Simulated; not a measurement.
# Cu2SO5 (Dolerophanite): the cost of one run


### 1 Starting point

Symmetry: C2/m, No. 12, monoclinic system. Conventional cell: a = 9.370 Å, b = 6.319 Å, c = 7.639 Å, α = 90.00°, β = 122.34°, γ = 90.00°. Cu (site symmetry -1) has 4 O at 1.88 to 2.07 Å as nearest neighbours. Cu (site symmetry m) is surrounded by 5 O at 1.91 to 2.16 Å. S (site symmetry m) has 4 O at 1.45 to 1.49 Å as nearest neighbours. O (site symmetry m) is surrounded by 1 S at 1.46 Å. Around O (site symmetry m) lie 1 S at 1.45 Å and 1 Cu at 1.91 Å. O (site symmetry m) has 4 Cu at 1.88 to 2.00 Å as nearest neighbours. O (site symmetry 1) is surrounded by 1 S at 1.49 Å and 2 Cu at 2.07 to 2.16 Å.

As a file:

```xyz
16
Lattice="4.6850 -3.1595 0.0000 4.6850 3.1595 0.0000 -4.0864 0.0000 6.4541" Properties=species:S:1:pos:R:3 pbc="T T T"
Cu    2.3425    1.5797    0.0000
Cu    2.3425   -1.5797    0.0000
Cu   -0.2161    0.0000    1.4083
Cu    5.4997    0.0000    5.0458
S     4.3544    0.0000    2.0376
S     0.9292    0.0000    4.4165
O     5.6825    0.0000    1.4406
O    -0.3989    0.0000    5.0135
O     0.8844    0.0000    2.9644
O     4.3991    0.0000    3.4897
O     1.3299    0.0000    0.1401
O     3.9536    0.0000    6.3140
O     3.5855    1.2044    1.6122
O     1.6981    1.2044    4.8419
O     1.6981   -1.2044    4.8419
O     3.5855   -1.2044    1.6122
```

Starting moments: Cu 1.00 μB.

### 2 First run, at the start cell

Input file input.yaml:

```yaml
crystal:
  lattice:
    - [4.685, -3.1595, 0.0]
    - [4.685, 3.1595, 0.0]
    - [-4.086424407, 0.0, 6.4541038546]
  atoms:
    - { symbol: Cu, position: [0.0, 0.5, 0.0], spin: 1.0 }
    - { symbol: Cu, position: [0.5, 0.0, 0.0], spin: 1.0 }
    - { symbol: Cu, position: [0.0721, 0.0721, 0.2182], spin: 1.0 }
    - { symbol: Cu, position: [0.9279, 0.9279, 0.7818], spin: 1.0 }
    - { symbol: S, position: [0.6024, 0.6024, 0.3157] }
    - { symbol: S, position: [0.3976, 0.3976, 0.6843] }
    - { symbol: O, position: [0.7038, 0.7038, 0.2232] }
    - { symbol: O, position: [0.2962, 0.2962, 0.7768] }
    - { symbol: O, position: [0.2947, 0.2947, 0.4593] }
    - { symbol: O, position: [0.7053, 0.7053, 0.5407] }
    - { symbol: O, position: [0.1514, 0.1514, 0.0217] }
    - { symbol: O, position: [0.8486, 0.8486, 0.9783] }
    - { symbol: O, position: [0.301, 0.6822, 0.2498] }
    - { symbol: O, position: [0.3178, 0.699, 0.7502] }
    - { symbol: O, position: [0.699, 0.3178, 0.7502] }
    - { symbol: O, position: [0.6822, 0.301, 0.2498] }
basis:
  ecutwfc: 420
  ecutrho_ratio: 4
kpoints:
  mp_grid: { grid: [4, 4, 4] }
hamiltonian:
  xc: pbe
scf:
  occupations: { method: gaussian, width: 0.05 }
output:
  forces: true
  stress: true
  eigenvalues: true
  populations: true
magnetization:
  spin_polarized: true
relax:
  f_tol: 0.03
  max_steps: 60
  cell: { stress_tol: 0.3 }
```

The run is started by

```console
dft run input.yaml --threads 8 --pin off --max-ram 22528MiB --backend cpu --events-out ev --progress --plain --runs-dir out
```

**Question.** How long does this run take on 8 threads of Intel Xeon 6975P-C (Granite Rapids), shared host, and how much memory does it need?

About 90 s, with a peak of 1.5 GiB.
